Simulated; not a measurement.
# Ge2Mo: a closer look at a trial structure, part 2 of 2

The task, for Ge2Mo: see whether it has a gap, which orbitals make up the states near it and how charge is shared and repeat the electronic structure at other levels of theory.

DFT PBE, scalar-relativistic, plane waves, PAW. The steps go on from the part before.

**3. Level of theory: PBEsol**

The input, input.yaml:

```yaml
crystal:
  lattice:
    - [6.4010559388, 0.0, 0.0]
    - [0.0, 3.4773993627, 0.0]
    - [0.0, 0.0, 8.6381157285]
  atoms:
    - { symbol: Ge, position: [0.8640101269, 0.25, 0.5409240726] }
    - { symbol: Ge, position: [0.6359898731, 0.75, 0.0409240726] }
    - { symbol: Ge, position: [0.3640101269, 0.25, 0.9590759274] }
    - { symbol: Ge, position: [0.1359898731, 0.75, 0.4590759274] }
    - { symbol: Ge, position: [0.938763737, 0.25, 0.1327445939] }
    - { symbol: Ge, position: [0.561236263, 0.75, 0.6327445939] }
    - { symbol: Ge, position: [0.438763737, 0.25, 0.3672554061] }
    - { symbol: Ge, position: [0.061236263, 0.75, 0.8672554061] }
    - { symbol: Mo, position: [0.2494278011, 0.25, 0.6710951244] }
    - { symbol: Mo, position: [0.2505721989, 0.75, 0.1710951244] }
    - { symbol: Mo, position: [0.7494278011, 0.25, 0.8289048756] }
    - { symbol: Mo, position: [0.7505721989, 0.75, 0.3289048756] }
basis:
  ecutwfc: 420
kpoints:
  mp_grid: { grid: [6, 12, 6] }
  band_path:
    path:
      - [[0.0, 0.0, 0.0], [0.5, 0.0, 0.0], [0.5, 0.5, 0.0], [0.0, 0.5, 0.0], [0.0, 0.0, 0.0], [0.0, 0.0, 0.5], [0.5, 0.0, 0.5], [0.5, 0.5, 0.5], [0.0, 0.5, 0.5], [0.0, 0.0, 0.5]]
      - [[0.5, 0.0, 0.0], [0.5, 0.0, 0.5]]
      - [[0.0, 0.5, 0.0], [0.0, 0.5, 0.5]]
      - [[0.5, 0.5, 0.0], [0.5, 0.5, 0.5]]
    npoints: 10
hamiltonian:
  xc: pbesol
scf:
  occupations: { method: gaussian, width: 0.1 }
  n_extra_bands: 30
output:
  forces: true
  stress: true
  eigenvalues: true
  populations: true
  dos: { projected: true, de: 0.02, nscf_kmesh: { grid: [8, 15, 8] } }
  bader: false
```

The run is started by

```bash
$ dft run input.yaml --threads 1 --pin off --max-ram 2560MiB --backend cpu --events-out ev --progress --plain --runs-dir out
```

The log of the run:

```text
Warning: RAYON_NUM_THREADS=1 ignored (pool sized by the plan → 1); use --threads N
scf.n_extra_bands = 30 over 84 filled bands (N_el = 168.0): the run solves 114 bands
Engine: dft, x86_64-unknown-linux-gnu
Pseudopotentials: kind: paw
Pseudopotential: Ge, paw, valence charge 14, recommended cutoff 420 eV (normal), Ge.paw
Pseudopotential: Mo, paw, valence charge 14, recommended cutoff 420 eV (normal), Mo.paw
Functional definition: PBEsol
  exchange = pbesol_x
  correlation = pbesol_c
Crystal: 12 atoms, lattice volume = 192.276 Å³
Basis set: ecut = 420 eV, 3767 PW (Γ), exchange–correlation on 90×48×120 points (8 copies of the dense FFT grid, shifted against one another)
Bands: 114, of which v1, the nominal top of the filled ones, is band 84 counted from 1 (83 counted from 0)
Symmetry: 8 space group operations
Space group: Pnma (ITA 62), of the structure as read, at distance tolerance 5.8e-5 Å
k-points: 112 of 432
Non-local potential: Ge, projectors of the file, l = 0: 2, l = 1: 2, l = 2: 3, l = 3: 1
Non-local potential: Mo, projectors of the file, l = 0: 3, l = 1: 2, l = 2: 2, l = 3: 1
PAW form: soft (Blöchl's): semilocal exchange-correlation on the pseudo side does not see the compensation charge
PAW frozen core: Ge, regenerated for the run's functional, and the local potential with it (the file was generated under x = pbe(κ = 0.804, μ = 0.2195149727645171), c = pbe(β = 0.06672455060314922))
PAW frozen core: Mo, regenerated for the run's functional, and the local potential with it (the file was generated under x = pbe(κ = 0.804, μ = 0.2195149727645171), c = pbe(β = 0.06672455060314922))
PAW one-centre angular grid: Ge, 590 points (default); XC on 64 Gauss nodes
PAW one-centre angular grid: Mo, 590 points (default); XC on 64 Gauss nodes
Initial density: superposition of atomic densities (neutral atoms: chi_scale 0, normalization atom), corrected by the library's trained network
Initial wavefunctions: pseudopotential atomic-orbital guess
Functional: x = pbesol(κ = 0.804, μ = 0.12345679012345678), c = pbesol(β = 0.046)
SCF iter   1: F=—  HF=-53620.725123 eV  |F-HF|=—  |Δ(HF+E_count)|=         —  Δρ=6.96e-3  dr2=1.07e-1  ethr=1.77e-3  ⟨swp⟩=5.0  Hψ=43555  notcnv=0  defer=727
preconditioner: auto → Kerker (q_TF=auto, 2.668 Å⁻¹)  [metal: Δε(μ)=0.051 eV  Ē_g=20.924 eV  σ=0.100 eV  W_gap=0.27  n_scr=60 (ndim 8)  ℏωp=31.2 eV  f_vac=0.000  D(μ)=1.52/eV (n_scr^D=4)]
SCF iter   2: F=—  HF=-53620.715501 eV  |F-HF|=—  |Δ(HF+E_count)|=   9.62e-3  Δρ=3.84e-3  dr2=3.67e-2  ethr=6.37e-5  ⟨swp⟩=1.8  Hψ=15467  notcnv=0  defer=895
SCF iter   3: F=—  HF=-53620.711419 eV  |F-HF|=—  |Δ(HF+E_count)|=   4.08e-3  Δρ=7.44e-4  dr2=1.27e-3  ethr=2.18e-5  ⟨swp⟩=2.0  Hψ=12537  notcnv=0  defer=895
SCF iter   4: F=—  HF=-53620.710699 eV  |F-HF|=—  |Δ(HF+E_count)|=   7.20e-4  Δρ=3.05e-4  dr2=2.32e-4  ethr=7.55e-7  ⟨swp⟩=2.0  Hψ=17862  notcnv=0  defer=895
SCF iter   5: F=—  HF=-53620.710644 eV  |F-HF|=—  |Δ(HF+E_count)|=   5.54e-5  Δρ=6.31e-5  dr2=1.02e-5  ethr=1.38e-7  ⟨swp⟩=2.0  Hψ=13214  notcnv=0  defer=895
SCF iter   6: F=—  HF=-53620.710736 eV  |F-HF|=—  |Δ(HF+E_count)|=   9.20e-5  Δρ=1.46e-5  dr2=3.65e-7  ethr=6.09e-9  ⟨swp⟩=2.0  Hψ=13323  notcnv=0  defer=895
SCF iter   7: F=—  HF=-53620.710736 eV  |F-HF|=—  |Δ(HF+E_count)|=   1.34e-8  Δρ=6.02e-6  dr2=7.14e-8  ethr=5.95e-11  ⟨swp⟩=8.8  Hψ=55322  notcnv=0
SCF iter   8: F=-53620.710736 eV  HF=-53620.710736 eV  |F-HF|=5.24e-9  |Δ(HF+E_count)|=   6.87e-8  Δρ=2.12e-6  dr2=9.65e-9  ethr=4.25e-11  ⟨swp⟩=3.0  Hψ=30254  notcnv=0
SCF 1 converged in 8 iterations: F = -53620.710736 eV  dr2 = 9.65e-9
NSCF: frozen V_eff on 124 k-points
NSCF: frozen V_eff on 200 k-points
SCF converged after 8 iterations
Free energy (F): -53620.710736 eV
Harris-Foulkes:  -53620.710736 eV  (|F-HF|=5.24e-9)
Internal energy: -53620.703250 eV  (E = F + TS)
E sigma→0 (E₀):  -53620.706993 eV
Entropy (-TS):   -0.007486 eV (-0.624 meV/atom)
Fermi energy:    15.461718 eV
--- Per-component energies (eV) ---
  E_band       = -923.167760
  E_kinetic    = 2665.693578
  E_local      = -19582.697918  (includes V_loc(G=0)·N_el)
  E_nonlocal   = 3945.421453
  E_hartree    = 8290.638081
  E_xc         = -1335.575351
  E_vxc        = -1440.246825  (∫ρ·V_xc dr)
  E_paw        = -28412.408076  (= ΣΔE_a)
  E_vpaw       = -3092.618955  (= ΣTr[D̂ρ^β])
  E_aug_tail   = 0.002542  (compensation charges beyond the density's cutoff)
  E_ewald      = -19199.958246
  E_core_change = 8.180687  (= ΣΔE_core)
  E_smearing   = -0.007486  (= −TS)
  E_closure    = -0.000000  (closes the sum)
  Σ components = -53620.710736   (vs F -53620.710736, Δ=0.00e0)
--- Forces (eV/Å), atoms counted from 1 ---
  atom   1  Ge     0.00938051     0.00000000    -0.01186495
  atom   2  Ge    -0.00938051     0.00000000    -0.01186495
  atom   3  Ge     0.00938051     0.00000000     0.01186495
  atom   4  Ge    -0.00938051     0.00000000     0.01186495
  atom   5  Ge     0.00348381     0.00000000     0.01986230
  atom   6  Ge    -0.00348381     0.00000000     0.01986230
  atom   7  Ge     0.00348381     0.00000000    -0.01986230
  atom   8  Ge    -0.00348381     0.00000000    -0.01986230
  atom   9  Mo    -0.00928875    -0.00000000    -0.01352702
  atom  10  Mo     0.00928875    -0.00000000    -0.01352702
  atom  11  Mo    -0.00928875    -0.00000000     0.01352702
  atom  12  Mo     0.00928875    -0.00000000     0.01352702
  max |Σ_I F_I| component: 3.47e-18 eV/Å
--- Stress (GPa, compression-positive) ---
       -5.690736       0.000000       0.000000
        0.000000      -5.671315       0.000000
        0.000000       0.000000      -5.787756
  P = ⅓ Tr σ = -5.7166 GPa (-57.166 kbar)
--- Band table (eV; the first three rows and the last of 112) ---
  k-point 0: bands = ["-45.2277", "-45.2273", "-45.2218", "-45.2218", "-19.4520", "-19.4452", "-19.4015", "-19.3976", "-19.3678", "-19.3582", "-19.3416", "-19.3414", "-19.3336", "-19.3334", "-19.3317", "-19.3316", "-9.1588", "-9.1578", "-9.0857", "-9.0809", "-8.9829", "-8.9801", "-8.9798", "-8.9770", "-8.9713", "-8.9652", "-8.9595", "-8.9594", "-8.9585", "-8.9500", "-8.9247", "-8.9154", "-8.9086", "-8.9057", "-8.9042", "-8.8961", "-8.8871", "-8.8821", "-8.8804", "-8.8801", "-8.8771", "-8.8765", "-8.8640", "-8.8623", "-8.8616", "-8.8613", "-8.8524", "-8.8505", "-8.8483", "-8.8470", "-8.8349", "-8.8331", "-8.8326", "-8.8316", "-8.8087", "-8.8077", "2.5141", "3.7008", "5.5719", "5.7863", "6.0609", "6.3167", "8.2837", "8.7994", "10.5872", "11.2112", "11.3237", "12.0130", "12.1304", "12.6264", "12.7665", "13.1723", "13.4926", "13.4975", "13.6504", "13.8888", "14.0681", "14.1280", "14.3900", "14.5551", "14.7426", "14.9129", "15.0505", "15.1753", "15.4032", "15.7196", "16.1447", "16.5584", "16.9473", "17.9799", "18.0221", "18.4043", "18.4906", "18.5570", "19.2165", "19.2400", "19.3121", "19.8121", "19.8637", "19.8712", "20.2892", "20.4510", "21.0432", "21.3222", "21.6422", "22.2385", "22.2939", "22.4521", "22.6789", "23.4886", "23.5642", "24.0018", "24.5527", "24.9773"]
  k-point 1: bands = ["-45.2277", "-45.2274", "-45.2218", "-45.2218", "-19.4515", "-19.4456", "-19.4012", "-19.3978", "-19.3672", "-19.3588", "-19.3415", "-19.3414", "-19.3336", "-19.3334", "-19.3317", "-19.3316", "-9.1587", "-9.1579", "-9.0853", "-9.0812", "-8.9830", "-8.9811", "-8.9788", "-8.9769", "-8.9709", "-8.9656", "-8.9594", "-8.9588", "-8.9585", "-8.9507", "-8.9237", "-8.9147", "-8.9098", "-8.9055", "-8.9048", "-8.8972", "-8.8866", "-8.8815", "-8.8808", "-8.8798", "-8.8778", "-8.8761", "-8.8641", "-8.8627", "-8.8617", "-8.8615", "-8.8521", "-8.8506", "-8.8481", "-8.8470", "-8.8346", "-8.8330", "-8.8325", "-8.8316", "-8.8087", "-8.8078", "2.5683", "3.5688", "5.6840", "5.8197", "6.0739", "6.2926", "8.2439", "8.7786", "10.7046", "10.7907", "11.6178", "11.7029", "12.5318", "12.6002", "12.8177", "13.2588", "13.3982", "13.5288", "13.7176", "13.8783", "13.9407", "14.0723", "14.2695", "14.3777", "14.8549", "14.8791", "15.0903", "15.3539", "15.6283", "15.7018", "16.1567", "16.6489", "16.9642", "17.7386", "17.9155", "18.4809", "18.5232", "18.6062", "18.7733", "18.9655", "19.4296", "19.8734", "19.9169", "20.1859", "20.5036", "20.5375", "20.8857", "21.1505", "21.4670", "21.7751", "22.3909", "22.6807", "22.7630", "23.4318", "23.7096", "24.1633", "24.4785", "25.1212"]
  k-point 2: bands = ["-45.2276", "-45.2274", "-45.2218", "-45.2218", "-19.4503", "-19.4469", "-19.4005", "-19.3985", "-19.3654", "-19.3606", "-19.3415", "-19.3414", "-19.3336", "-19.3335", "-19.3317", "-19.3316", "-9.1585", "-9.1581", "-9.0844", "-9.0820", "-8.9831", "-8.9821", "-8.9778", "-8.9768", "-8.9698", "-8.9667", "-8.9592", "-8.9587", "-8.9572", "-8.9525", "-8.9208", "-8.9128", "-8.9127", "-8.9071", "-8.9041", "-8.8996", "-8.8852", "-8.8818", "-8.8805", "-8.8788", "-8.8787", "-8.8763", "-8.8643", "-8.8634", "-8.8620", "-8.8620", "-8.8516", "-8.8507", "-8.8477", "-8.8471", "-8.8338", "-8.8329", "-8.8323", "-8.8317", "-8.8085", "-8.8080", "2.7266", "3.2793", "5.8784", "5.9001", "6.1059", "6.2303", "8.2403", "8.6527", "10.5307", "10.8033", "11.4049", "11.8332", "12.6419", "12.9268", "12.9694", "13.2327", "13.4719", "13.5352", "13.6195", "13.7499", "13.9243", "13.9426", "14.0916", "14.4172", "14.5991", "14.7813", "15.4521", "15.5558", "15.6481", "16.1433", "16.2341", "16.8872", "17.0027", "17.3880", "17.6197", "17.7305", "18.1841", "18.5989", "19.1320", "19.3462", "19.4617", "20.0397", "20.1429", "20.2364", "20.5245", "20.5942", "20.6257", "20.8941", "20.9013", "21.3824", "22.5076", "23.0001", "23.0698", "23.2336", "23.9091", "23.9265", "25.1867", "25.5399"]
  k-point 111: bands = ["-45.2190", "-45.2190", "-45.2190", "-45.2190", "-19.4399", "-19.4399", "-19.4399", "-19.4399", "-19.4118", "-19.4118", "-19.4118", "-19.4118", "-19.3377", "-19.3377", "-19.3377", "-19.3377", "-9.0749", "-9.0749", "-9.0749", "-9.0749", "-8.9983", "-8.9983", "-8.9983", "-8.9983", "-8.9740", "-8.9740", "-8.9740", "-8.9740", "-8.9235", "-8.9235", "-8.9235", "-8.9235", "-8.9125", "-8.9125", "-8.9125", "-8.9125", "-8.8804", "-8.8804", "-8.8804", "-8.8804", "-8.8617", "-8.8617", "-8.8617", "-8.8617", "-8.8545", "-8.8545", "-8.8545", "-8.8545", "-8.8412", "-8.8412", "-8.8412", "-8.8412", "-8.8276", "-8.8276", "-8.8276", "-8.8276", "6.3337", "6.3337", "6.3337", "6.3337", "6.6522", "6.6522", "6.6522", "6.6522", "10.7700", "10.7700", "10.7700", "10.7700", "11.9332", "11.9332", "11.9332", "11.9332", "12.6959", "12.6959", "12.6959", "12.6959", "13.2470", "13.2470", "13.2470", "13.2470", "14.2746", "14.2746", "14.2746", "14.2746", "16.9483", "16.9483", "16.9483", "16.9483", "17.3547", "17.3547", "17.3547", "17.3547", "18.6339", "18.6339", "18.6339", "18.6339", "19.5404", "19.5404", "19.5404", "19.5404", "20.9088", "20.9088", "20.9088", "20.9088", "22.0770", "22.0770", "22.0770", "22.0770", "23.3009", "23.3009", "23.3009", "23.3009", "24.6002", "24.6002"]
--- Löwdin populations: 12 sites ---
  site symbol       q [e]
     0     Ge     13.9496
     1     Ge     13.9496
     2     Ge     13.9496
     3     Ge     13.9496
     4     Ge     14.0174
     5     Ge     14.0174
     6     Ge     14.0174
     7     Ge     14.0174
     8     Mo     13.9272
     9     Mo     13.9272
    10     Mo     13.9272
    11     Mo     13.9272
  spilling = 0.002518 (of n_electrons = 168.000000)
```

Wall time 9.1 min (1 thread of AMD EPYC 7R43 (Zen 3), shared host); peak memory 2.1 GiB.

Site by site:

| atom | Löwdin electrons |
| --- | --- |
| Ge1 | 13.95 |
| Ge2 | 13.95 |
| Ge3 | 13.95 |
| Ge4 | 13.95 |
| Ge5 | 14.02 |
| Ge6 | 14.02 |
| Ge7 | 14.02 |
| Ge8 | 14.02 |
| Mo9 | 13.93 |
| Mo10 | 13.93 |
| Mo11 | 13.93 |
| Mo12 | 13.93 |

The Löwdin counts miss 0.42 of the 168 electrons, which the atomic orbitals do not span, so they are no charges.

From bands.tsv, the levels nearest the Fermi level at the path's corners, in eV from the Fermi level:

```
point  band 81  band 82  band 83  band 84  band 85  band 86  band 87  band 88
    Γ    -0.72    -0.55    -0.41    -0.29    -0.06     0.26     0.68     1.10
    X    -0.64    -0.64    -0.26    -0.26     0.66     0.66     1.50     1.50
    S    -1.42    -1.42    -1.42    -1.42     1.28     1.28     1.28     1.28
    Y    -1.49    -1.49    -1.13    -1.13     1.15     1.15     1.18     1.18
    Γ    -0.72    -0.55    -0.41    -0.29    -0.06     0.26     0.68     1.10
    Z    -0.85    -0.85     0.10     0.10     0.49     0.49     1.49     1.49
    U    -0.58    -0.58    -0.36    -0.36     1.00     1.00     1.15     1.15
    R    -1.19    -1.19    -1.19    -1.19     1.49     1.49     1.49     1.49
    T    -1.16    -1.16    -1.02    -1.02     0.99     0.99     1.45     1.45
    Z    -0.85    -0.85     0.10     0.10     0.49     0.49     1.49     1.49
    X    -0.64    -0.64    -0.26    -0.26     0.66     0.66     1.50     1.50
    U    -0.58    -0.58    -0.36    -0.36     1.00     1.00     1.15     1.15
    Y    -1.49    -1.49    -1.13    -1.13     1.15     1.15     1.18     1.18
    T    -1.16    -1.16    -1.02    -1.02     0.99     0.99     1.45     1.45
    S    -1.42    -1.42    -1.42    -1.42     1.28     1.28     1.28     1.28
    R    -1.19    -1.19    -1.19    -1.19     1.49     1.49     1.49     1.49
```

States per cell in windows of 1 eV, from dos.tsv and pdos.tsv (zero at the Fermi level):

| from | to | total | Ge 4s | Ge 4p | Mo 4d |
| --- | --- | --- | --- | --- | --- |
| -8 | -7 | 2.07 | 1.24 | 0.34 | 0.42 |
| -7 | -6 | 1.88 | 0.96 | 0.44 | 0.40 |
| -6 | -5 | 2.33 | 0.12 | 1.54 | 0.55 |
| -5 | -4 | 4.73 | 0.40 | 2.76 | 1.28 |
| -4 | -3 | 6.30 | 0.44 | 3.19 | 2.37 |
| -3 | -2 | 10.63 | 0.30 | 4.60 | 5.45 |
| -2 | -1 | 11.19 | 0.25 | 3.93 | 6.73 |
| -1 | 0 | 4.81 | 0.08 | 0.89 | 3.72 |
| 0 | 1 | 2.58 | 0.13 | 0.53 | 1.86 |
| 1 | 2 | 10.07 | 1.29 | 2.03 | 6.39 |
| 2 | 3 | 6.69 | 1.18 | 2.20 | 2.96 |
| 3 | 4 | 5.68 | 0.93 | 2.44 | 1.85 |
| 4 | 5 | 7.49 | 0.47 | 4.02 | 1.72 |
| 5 | 6 | 7.03 | 0.28 | 4.06 | 1.17 |

A further 124 or so states lie below the table's range.

**4. Comparison of the levels of theory**

| level | gap (eV) | pressure (GPa) | CPU time | against the first |
| --- | --- | --- | --- | --- |
| PBE | 0.00 | 0.0 | 9.5 min | × 1 |
| PBEsol | 0.00 | -5.7 | 9.2 min | × 0.97 |

All at the geometry relaxed with the first.

**5. What came out**

What follows sums up all 2 parts.

| quantity | value |
| --- | --- |
| gap | none (metal) |
| states at the Fermi level | 1.25 per eV per cell |
| gap (PBEsol) | none (metal) |
| states at the Fermi level (PBEsol) | 1.30 per eV per cell |

What this shows: It comes out metallic. Of the projected weight within 0.25 eV of the Fermi level, the largest part is Mo 4d (86 %). All levels find a metal. At this fixed cell PBEsol gives -5.7 GPa, so it would relax to a smaller volume.
